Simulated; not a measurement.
# C₄H₁₁Ga: single points with varied inputs

How do the results and run time of C₄H₁₁Ga respond when the settings are drawn wide?

Computed with an electronic-structure code, Gaussian basis. Level: the settings change from run to run.

### 1 The geometry

The geometry comes from an earlier relaxation with PBE0-D4 in a triple-zeta def2 set; it is a stationary point, not always the lowest conformer.

SMILES `C[C](C)(C)[GaH2]`, 16 atoms, charge 0, spin multiplicity 1.

Atoms are counted from 1 here; the program's logs count them from 0.

Bond lengths: C1–C2 1.524 Å, C1–H6 1.094 Å, C1–H7 1.099 Å, C1–H8 1.094 Å, C2–C3 1.530 Å, C2–C4 1.524 Å, C2–Ga5 1.997 Å, C3–H9 1.095 Å, C3–H10 1.095 Å, C3–H11 1.099 Å, C4–H12 1.094 Å, C4–H13 1.099 Å, C4–H14 1.094 Å, Ga5–H15 1.578 Å, Ga5–H16 1.577 Å. Angles: C2–C1–H6 112.0°, C2–C1–H7 110.4°, C2–C1–H8 112.1°, H6–C1–H7 107.4°, H6–C1–H8 107.6°, H7–C1–H8 107.1°, C1–C2–C3 109.4°, C1–C2–C4 110.1°, C1–C2–Ga5 111.1°, C3–C2–C4 109.4°, C3–C2–Ga5 105.5°, C4–C2–Ga5 111.1°, C2–C3–H9 112.4°, C2–C3–H10 112.4°, C2–C3–H11 110.1°, H9–C3–H10 108.0°, H9–C3–H11 106.9°, H10–C3–H11 106.9° and more.

Geometry (Å):

```
C    -0.0295    1.0605   -1.1264
C    -0.0239   -0.0030   -0.0353
C     1.3976   -0.1701    0.5043
C    -0.5116   -1.3328   -0.5969
Ga   -1.1264    0.5655    1.5298
H     0.3133    2.0304   -0.7555
H     0.6376    0.7679   -1.9494
H    -1.0257    1.2045   -1.5555
H     1.4592   -0.9343    1.2862
H     1.8015    0.7635    0.9100
H     2.0731   -0.4853   -0.3038
H    -1.5219   -1.2589   -1.0107
H     0.1469   -1.6694   -1.4101
H    -0.5229   -2.1195    0.1627
H    -1.2706    2.0954    1.8866
H    -1.7968   -0.5143    2.4640
```

### 2 PBE0-DH/pcseg-2

Set apart from the defaults: coordinates scaled by 1.05, high accuracy.

Contents of in.yaml:

```yaml
crystal:
  periodic: [false, false, false]
  atoms:
    - {symbol: C, position_ang: [-0.030985, 1.113479, -1.182754]}
    - {symbol: C, position_ang: [-0.025067, -0.003185, -0.037016]}
    - {symbol: C, position_ang: [1.467506, -0.178559, 0.529497]}
    - {symbol: C, position_ang: [-0.537206, -1.399492, -0.626794]}
    - {symbol: Ga, position_ang: [-1.182735, 0.593764, 1.606292]}
    - {symbol: H, position_ang: [0.328988, 2.131966, -0.793254]}
    - {symbol: H, position_ang: [0.669505, 0.806334, -2.046904]}
    - {symbol: H, position_ang: [-1.077028, 1.264674, -1.633243]}
    - {symbol: H, position_ang: [1.532201, -0.981001, 1.350478]}
    - {symbol: H, position_ang: [1.891538, 0.801657, 0.955471]}
    - {symbol: H, position_ang: [2.176713, -0.509548, -0.318959]}
    - {symbol: H, position_ang: [-1.597956, -1.321877, -1.061216]}
    - {symbol: H, position_ang: [0.154204, -1.752842, -1.480552]}
    - {symbol: H, position_ang: [-0.548995, -2.225477, 0.170797]}
    - {symbol: H, position_ang: [-1.334081, 2.200140, 1.980929]}
    - {symbol: H, position_ang: [-1.886603, -0.540023, 2.587229]}
basis:
  gaussian: {orbitals: pcseg-2}
hamiltonian: {xc: {name: PBE0-DH}}
accuracy: high
output: {forces: true}
```

Run with:

```sh
$ dft run in.yaml --threads 4 --pin off --events-out ev --progress --plain --max-ram 10444MiB
```

What it wrote (excerpt; [...] marks lines left out):

```text
Functional definition: PBE0-DH
  name "PBE0-DH"
  cite "Brémond & Adamo, J. Chem. Phys. 135, 024106 (2011) doi:10.1063/1.3604569"
  cite "Perdew, Burke & Ernzerhof, Phys. Rev. Lett. 77, 3865 (1996) doi:10.1103/PhysRevLett.77.3865"
[...]
5894 factors; integrals over basis functions are off by at most 2.3e-8 eV
[...]
mean field -56687.50655706 eV, -2083.2274418001 hartree, gradient 6.2e-8 eV, S^2 0.000000; 0 other end points of the search recorded, 0 dependent functions left out
13 core orbitals not correlated: weight in the atoms' cores, before any rotation towards them, 1.000 or more for the frozen orbitals, at most 0.000 for the correlated occupied ones
reference -56687.50655990 eV, -2083.2274419041 hartree; 20, 20 occupied and 284, 284 virtual orbitals, 5894 factors
second order -29.48523152 eV of doubles, -0.00000000 eV of singles
[...]
Total energy: -56691.19221383 eV, -2083.3628871882 hartree
Atom 0 at    -0.030985     1.113479    -1.182754 Å, force     0.079395    -0.080364    -0.043686 eV/Å
Atom 1 at    -0.025067    -0.003185    -0.037016 Å, force     0.361779    -0.141004    -0.306116 eV/Å
Atom 2 at     1.467506    -0.178559     0.529497 Å, force     0.087876    -0.058475    -0.183744 eV/Å
Atom 3 at    -0.537206    -1.399492    -0.626794 Å, force     0.100727     0.021400    -0.066075 eV/Å
Atom 4 at    -1.182735     0.593764     1.606292 Å, force     0.209596    -0.088734    -0.216509 eV/Å
Atom 5 at     0.328988     2.131966    -0.793254 Å, force    -0.548447    -1.596556    -0.528678 eV/Å
Atom 6 at     0.669505     0.806334    -2.046904 Å, force    -1.053781     0.425163     1.342320 eV/Å
Atom 7 at    -1.077028     1.264674    -1.633243 Å, force     1.576936    -0.283969     0.739767 eV/Å
Atom 8 at     1.532201    -0.981001     1.350478 Å, force    -0.178284     1.225183    -1.258812 eV/Å
Atom 9 at     1.891538     0.801657     0.955471 Å, force    -0.721317    -1.469267    -0.661592 eV/Å
Atom 10 at     2.176713    -0.509548    -0.318959 Å, force    -1.110302     0.503429     1.261172 eV/Å
Atom 11 at    -1.597956    -1.321877    -1.061216 Å, force     1.624233    -0.045788     0.687154 eV/Å
Atom 12 at     0.154204    -1.752842    -1.480552 Å, force    -1.023397     0.579559     1.307977 eV/Å
Atom 13 at    -0.548995    -2.225477     0.170797 Å, force     0.039705     1.321830    -1.174015 eV/Å
Atom 14 at    -1.334081     2.200140     1.980929 Å, force     0.097941    -1.048428    -0.252485 eV/Å
Atom 15 at    -1.886603    -0.540023     2.587229 Å, force     0.457338     0.736020    -0.646678 eV/Å
Dipole moment:     0.066836    -0.037442    -0.107939 e Å
```

It took 2 min on 4 threads of Arm Neoverse V2, shared host; peak memory 3.5 GiB.

Largest force 1.769 eV/Å, dipole 0.64 D.

### 3 wPBEh/def2-TZVPP

Options: coordinates scaled by 0.96, density fitting with def2-universal-jkfit, a grid of angular degree 23.

Contents of in.yaml:

```yaml
crystal:
  periodic: [false, false, false]
  atoms:
    - {symbol: C, position_ang: [-0.028329, 1.018038, -1.081375]}
    - {symbol: C, position_ang: [-0.022919, -0.002912, -0.033843]}
    - {symbol: C, position_ang: [1.341720, -0.163254, 0.484111]}
    - {symbol: C, position_ang: [-0.491160, -1.279535, -0.573068]}
    - {symbol: Ga, position_ang: [-1.081358, 0.542870, 1.468610]}
    - {symbol: H, position_ang: [0.300789, 1.949226, -0.725261]}
    - {symbol: H, position_ang: [0.612119, 0.737220, -1.871456]}
    - {symbol: H, position_ang: [-0.984712, 1.156273, -1.493250]}
    - {symbol: H, position_ang: [1.400869, -0.896915, 1.234723]}
    - {symbol: H, position_ang: [1.729406, 0.732944, 0.873574]}
    - {symbol: H, position_ang: [1.990138, -0.465872, -0.291620]}
    - {symbol: H, position_ang: [-1.460988, -1.208573, -0.970255]}
    - {symbol: H, position_ang: [0.140986, -1.602598, -1.353648]}
    - {symbol: H, position_ang: [-0.501938, -2.034722, 0.156157]}
    - {symbol: H, position_ang: [-1.219731, 2.011556, 1.811135]}
    - {symbol: H, position_ang: [-1.724894, -0.493736, 2.365466]}
basis:
  gaussian: {orbitals: def2-TZVPP, fitting: {mean_field: def2-universal-jkfit}, final_grid: {core_spheres: 8, valence_spheres: 7, degree: 23}}
hamiltonian: {xc: {name: wPBEh}}
output: {forces: true}
```

The command is unchanged.

What it wrote (excerpt; [...] marks lines left out):

```text
Functional definition: wPBEh
  name "wPBEh"
  cite "Heyd, Scuseria & Ernzerhof, J. Chem. Phys. 118, 8207 (2003) doi:10.1063/1.1564060"
  cite "Krukau, Vydrov, Izmaylov & Scuseria, J. Chem. Phys. 125, 224106 (2006) doi:10.1063/1.2404663"
  cite "Heyd & Scuseria, J. Chem. Phys. 120, 7274 (2004) doi:10.1063/1.1668634"
  cite "Ernzerhof & Perdew, J. Chem. Phys. 109, 3313 (1998) doi:10.1063/1.476928"
  cite "Perdew, Burke & Ernzerhof, Phys. Rev. Lett. 77, 3865 (1996) doi:10.1103/PhysRevLett.77.3865"
  parent pbe
[...]
764 factors; integrals over basis functions are off by at most 1.1e0 eV
764 factors; integrals over basis functions are off by at most 1.8e-7 eV
[...]
mean field -56694.08770050 eV, -2083.4692943605 hartree, gradient 6.2e-5 eV, S^2 0.000000; 0 other end points of the search recorded, 0 dependent functions left out
[...]
Atom 6 at     0.612119     0.737220    -1.871456 Å, force     0.989440    -0.390188    -1.255037 eV/Å
Atom 7 at    -0.984712     1.156273    -1.493250 Å, force    -1.465087     0.276173    -0.699422 eV/Å
Atom 8 at     1.400869    -0.896915     1.234723 Å, force     0.163895    -1.137907     1.171527 eV/Å
Atom 9 at     1.729406     0.732944     0.873574 Å, force     0.668808     1.366497     0.616913 eV/Å
Atom 10 at     1.990138    -0.465872    -0.291620 Å, force     1.024261    -0.468445    -1.182902 eV/Å
Atom 11 at    -1.460988    -1.208573    -0.970255 Å, force    -1.516170     0.026834    -0.644956 eV/Å
Atom 12 at     0.140986    -1.602598    -1.353648 Å, force     0.957085    -0.549569    -1.219331 eV/Å
Atom 13 at    -0.501938    -2.034722     0.156157 Å, force    -0.039063    -1.234362     1.087831 eV/Å
Atom 14 at    -1.219731     2.011556     1.811135 Å, force    -0.094049     0.935410     0.233320 eV/Å
Atom 15 at    -1.724894    -0.493736     2.365466 Å, force    -0.415265    -0.653736     0.586127 eV/Å
Dipole moment:     0.081491    -0.043278    -0.121046 e Å
```

Wall time 5.5 s (4 threads of Arm Neoverse V2, shared host); peak memory 1.2 GiB.

Largest force 1.648 eV/Å, dipole 0.73 D.

### 4 BCCD(T)/STO-3G

Set apart from the defaults: multiplicity 3, atoms shaken by 0.03 Å.

Contents of in.yaml:

```yaml
crystal:
  periodic: [false, false, false]
  atoms:
    - {symbol: C, position_ang: [-0.040460, 1.060664, -1.122873]}
    - {symbol: C, position_ang: [-0.059404, 0.021848, -0.083713]}
    - {symbol: C, position_ang: [1.380802, -0.154218, 0.482902]}
    - {symbol: C, position_ang: [-0.515872, -1.305155, -0.580677]}
    - {symbol: Ga, position_ang: [-1.177231, 0.555118, 1.545318]}
    - {symbol: H, position_ang: [0.330807, 2.075911, -0.729418]}
    - {symbol: H, position_ang: [0.581240, 0.760681, -1.940888]}
    - {symbol: H, position_ang: [-1.023959, 1.179121, -1.570924]}
    - {symbol: H, position_ang: [1.490865, -0.922908, 1.256100]}
    - {symbol: H, position_ang: [1.809274, 0.767833, 0.909511]}
    - {symbol: H, position_ang: [2.120064, -0.446087, -0.320866]}
    - {symbol: H, position_ang: [-1.535364, -1.255076, -1.008947]}
    - {symbol: H, position_ang: [0.125525, -1.666964, -1.390482]}
    - {symbol: H, position_ang: [-0.507123, -2.157626, 0.150748]}
    - {symbol: H, position_ang: [-1.253213, 2.069789, 1.885571]}
    - {symbol: H, position_ang: [-1.819773, -0.531712, 2.471708]}
basis:
  gaussian: {orbitals: STO-3G}
magnetization: {spin_polarized: true, initial_magnetization: 2}
hamiltonian: {xc: {name: HF}}
correlation: {method: bccd_t}
```

Same command.

What it wrote (excerpt; [...] marks lines left out):

```text
Functional definition: HF
  name "HF"
  cite "Fock, Z. Phys. 61, 126 (1930) doi:10.1007/BF01340294"
  parent pbe
[...]
618 factors; integrals over basis functions are off by at most 7.0e-5 eV
[...]
mean field -55973.46816600 eV, -2056.9870149212 hartree, gradient 2.3e-6 eV, S^2 2.028477; 14 other end points of the search recorded, 0 dependent functions left out
determinant -55973.46816600 eV, -2056.9870149212 hartree, with singles and doubles -55982.40988553 eV, -2057.3156170529 hartree
determinant -55973.43418386 eV, -2056.9857661005 hartree, with singles and doubles -55982.37140175 eV, -2057.3142028001 hartree
determinant -55973.40048063 eV, -2056.9845275297 hartree, with singles and doubles -55982.34007085 eV, -2057.3130514106 hartree
determinant -55973.46816600 eV, -2056.9870149212 hartree, with singles and doubles -55982.40962192 eV, -2057.3156073656 hartree
determinant -55973.43418386 eV, -2056.9857661005 hartree, with singles and doubles -55982.37141224 eV, -2057.3142031857 hartree
determinant -55973.40048063 eV, -2056.9845275297 hartree, with singles and doubles -55982.34057811 eV, -2057.3130700524 hartree
13 core orbitals not correlated: weight in the atoms' cores, before any rotation towards them, 0.999 or more for the frozen orbitals, at most 0.001 for the correlated occupied ones
reference -55973.46816600 eV, -2056.9870149212 hartree; 21, 19 occupied and 15, 17 virtual orbitals, 618 factors
second order -6.67138845 eV of doubles, -0.00000000 eV of singles
cycle   1  -8.94068031 eV  change    7.8e-4 eV  update   1.9e-3
[...]
cycle   6  -8.94020356 eV  change   -1.0e-5 eV  update   1.6e-5
perturbative correction -0.06818630 eV, -0.0025058004 hartree
Total energy: -55982.47655587 eV, -2057.3180671427 hartree
```

Wall time 14 s (4 threads of Arm Neoverse V2, shared host).

⟨S²⟩ 2.028.

### 5 BLYP/pcseg-2

This run has atoms shaken by 0.03 Å, density fitting with cc-pVTZ-jkfit, D4 dispersion.

Contents of in.yaml:

```yaml
crystal:
  periodic: [false, false, false]
  atoms:
    - {symbol: C, position_ang: [0.019500, 1.035837, -1.110941]}
    - {symbol: C, position_ang: [-0.065171, -0.034189, -0.030125]}
    - {symbol: C, position_ang: [1.386651, -0.180633, 0.468008]}
    - {symbol: C, position_ang: [-0.528538, -1.364254, -0.614845]}
    - {symbol: Ga, position_ang: [-1.104070, 0.609699, 1.537177]}
    - {symbol: H, position_ang: [0.245438, 2.052881, -0.772607]}
    - {symbol: H, position_ang: [0.657967, 0.784911, -1.927929]}
    - {symbol: H, position_ang: [-1.077269, 1.228707, -1.551096]}
    - {symbol: H, position_ang: [1.436065, -0.936774, 1.310143]}
    - {symbol: H, position_ang: [1.853939, 0.761144, 0.908593]}
    - {symbol: H, position_ang: [2.057380, -0.514739, -0.331910]}
    - {symbol: H, position_ang: [-1.560220, -1.286936, -1.063848]}
    - {symbol: H, position_ang: [0.164986, -1.685226, -1.388200]}
    - {symbol: H, position_ang: [-0.563402, -2.103154, 0.154816]}
    - {symbol: H, position_ang: [-1.274436, 2.097532, 1.929128]}
    - {symbol: H, position_ang: [-1.823282, -0.487672, 2.439713]}
basis:
  gaussian: {orbitals: pcseg-2, fitting: {mean_field: cc-pVTZ-jkfit}}
hamiltonian: {xc: {name: BLYP}, dispersion: d4}
output: {forces: true}
```

Same command.

What it wrote (excerpt; [...] marks lines left out):

```text
Functional definition: BLYP
  name "BLYP"
  cite "Becke, Phys. Rev. A 38, 3098 (1988) doi:10.1103/PhysRevA.38.3098"
  cite "Lee, Yang & Parr, Phys. Rev. B 37, 785 (1988) doi:10.1103/PhysRevB.37.785"
[...]
853 factors; integrals over basis functions are off by at most 8.1e-1 eV
[...]
mean field -56706.80890310 eV, -2083.9367899334 hartree, gradient 8.3e-5 eV, S^2 0.000000; 0 other end points of the search recorded, 0 dependent functions left out
[...]
reference -56706.80935847 eV, -2083.9368066679 hartree; 33, 33 occupied and 284, 284 virtual orbitals, 853 factors
Total energy: -56707.61883843 eV, -2083.9665545075 hartree
Atom 0 at     0.019500     1.035837    -1.110941 Å, force    -3.815543     1.340680    -0.512988 eV/Å
Atom 1 at    -0.065171    -0.034189    -0.030125 Å, force     1.155848     0.764117    -0.365192 eV/Å
[...]
Atom 6 at     0.657967     0.784911    -1.927929 Å, force     0.657153    -0.354148    -0.799050 eV/Å
Atom 7 at    -1.077269     1.228707    -1.551096 Å, force     1.914978    -0.549774     0.398543 eV/Å
Atom 8 at     1.436065    -0.936774     1.310143 Å, force     0.171708     0.404644    -0.738824 eV/Å
Atom 9 at     1.853939     0.761144     0.908593 Å, force    -0.643075    -0.731078    -0.576172 eV/Å
Atom 10 at     2.057380    -0.514739    -0.331910 Å, force     0.051042    -0.114637    -0.124540 eV/Å
Atom 11 at    -1.560220    -1.286936    -1.063848 Å, force     0.792786    -0.073777     0.269578 eV/Å
Atom 12 at     0.164986    -1.685226    -1.388200 Å, force     0.182221    -0.213649    -0.360588 eV/Å
Atom 13 at    -0.563402    -2.103154     0.154816 Å, force    -0.044930    -0.850020     0.587526 eV/Å
Atom 14 at    -1.274436     2.097532     1.929128 Å, force     0.069944     0.446515     0.051055 eV/Å
Atom 15 at    -1.823282    -0.487672     2.439713 Å, force     0.066553     0.041160     0.020544 eV/Å
Dipole moment:     0.121125    -0.008452    -0.114977 e Å
```

It took 3.6 s on 4 threads of Arm Neoverse V2, shared host.

Largest force 4.077 eV/Å, dipole 0.80 D.

### 6 HSE06/def2-TZVP

Set apart from the defaults: a grid of angular degree 23, D4 dispersion.

Contents of in.yaml:

```yaml
crystal:
  periodic: [false, false, false]
  atoms:
    - {symbol: C, position_ang: [-0.029509, 1.060456, -1.126432]}
    - {symbol: C, position_ang: [-0.023874, -0.003033, -0.035253]}
    - {symbol: C, position_ang: [1.397625, -0.170056, 0.504282]}
    - {symbol: C, position_ang: [-0.511624, -1.332849, -0.596946]}
    - {symbol: Ga, position_ang: [-1.126414, 0.565489, 1.529802]}
    - {symbol: H, position_ang: [0.313322, 2.030444, -0.755480]}
    - {symbol: H, position_ang: [0.637624, 0.767937, -1.949433]}
    - {symbol: H, position_ang: [-1.025741, 1.204451, -1.555469]}
    - {symbol: H, position_ang: [1.459239, -0.934287, 1.286170]}
    - {symbol: H, position_ang: [1.801465, 0.763483, 0.909973]}
    - {symbol: H, position_ang: [2.073060, -0.485283, -0.303771]}
    - {symbol: H, position_ang: [-1.521863, -1.258930, -1.010682]}
    - {symbol: H, position_ang: [0.146861, -1.669373, -1.410050]}
    - {symbol: H, position_ang: [-0.522852, -2.119502, 0.162664]}
    - {symbol: H, position_ang: [-1.270553, 2.095371, 1.886599]}
    - {symbol: H, position_ang: [-1.796764, -0.514308, 2.464027]}
basis:
  gaussian: {orbitals: def2-TZVP, final_grid: {core_spheres: 8, valence_spheres: 7, degree: 23}}
hamiltonian: {xc: {name: HSE06}, dispersion: d4}
```

Launched as before.

What it wrote (excerpt; [...] marks lines left out):

```text
Functional definition: HSE06
  name "HSE06"
  cite "Heyd, Scuseria & Ernzerhof, J. Chem. Phys. 118, 8207 (2003) doi:10.1063/1.1564060"
  cite "Krukau, Vydrov, Izmaylov & Scuseria, J. Chem. Phys. 125, 224106 (2006) doi:10.1063/1.2404663"
  cite "Heyd & Scuseria, J. Chem. Phys. 120, 7274 (2004) doi:10.1063/1.1668634"
  cite "Ernzerhof & Perdew, J. Chem. Phys. 109, 3313 (1998) doi:10.1063/1.476928"
  cite "Perdew, Burke & Ernzerhof, Phys. Rev. Lett. 77, 3865 (1996) doi:10.1103/PhysRevLett.77.3865"
  parent pbe
[...]
  # The whole range is PBE's own exchange, as in plane waves. The composition of these papers is wPBEh.
[...]
1617 factors; their error is unknown
118 factors; integrals over basis functions are off by at most 4.1e-7 eV
[...]
mean field -56693.99502436 eV, -2083.4658885752 hartree, gradient 4.0e-5 eV, S^2 0.000000; 0 other end points of the search recorded, 0 dependent functions left out
reference -56693.99506919 eV, -2083.4658902228 hartree; 33, 33 occupied and 205, 205 virtual orbitals, 1617 factors
Total energy: -56694.28724318 eV, -2083.4766274187 hartree
```

Run time: 2.6 s. Hardware: 4 threads of Arm Neoverse V2, shared host.

### 7 RPBE/def2-SVPD

Options: finite nuclei, D3(BJ) with three-body dispersion, the search for lower states set to light.

in.yaml, as its differences from that of step 6:

```diff
@@ -20,3 +20,4 @@
 basis:
-  gaussian: {orbitals: def2-TZVP, final_grid: {core_spheres: 8, valence_spheres: 7, degree: 23}}
-hamiltonian: {xc: {name: HSE06}, dispersion: d4}
+  gaussian: {orbitals: def2-SVPD, nuclear_model: gaussian}
+hamiltonian: {xc: {name: RPBE}, dispersion: d3bjatm}
+scf: {lower_state_search: light}
```

Same command.

What it wrote:

```text
Functional definition: RPBE
  name "RPBE"
  cite "Hammer, Hansen & Nørskov, Phys. Rev. B 59, 7413 (1999) doi:10.1103/PhysRevB.59.7413"
  cite "Perdew, Burke & Ernzerhof, Phys. Rev. Lett. 77, 3865 (1996) doi:10.1103/PhysRevLett.77.3865"
  parameter kappa = 0.804
  parameter beta = 0.06672455060314922
  exchange = rpbe_x(kappa = kappa, mu = beta*pi^2/3)
  correlation = pbe_c(beta = beta)
1795 factors; their error is unknown
mean field evaluation 1: about -56677.6331 eV, gradient 8.1e1 eV
mean field evaluation 2: about -56588.8211 eV, gradient 1.9e2 eV
mean field evaluation 4: about -56693.0339 eV, gradient 1.4e1 eV
mean field evaluation 8: about -56693.4840 eV, gradient 3.6e-1 eV
mean field evaluation 16: about -56693.4015 eV, gradient 1.1e-4 eV
mean field -56693.40154867 eV, -2083.4440787458 hartree, gradient 2.6e-5 eV, S^2 0.000000; 0 other end points of the search recorded, 0 dependent functions left out
reference -56693.40161325 eV, -2083.4440811192 hartree; 33, 33 occupied and 173, 173 virtual orbitals, 1795 factors
Total energy: -56695.14277331 eV, -2083.5080675713 hartree
```

It took 2.8 s on 4 threads of Arm Neoverse V2, shared host.

[end of part 1 of 2]
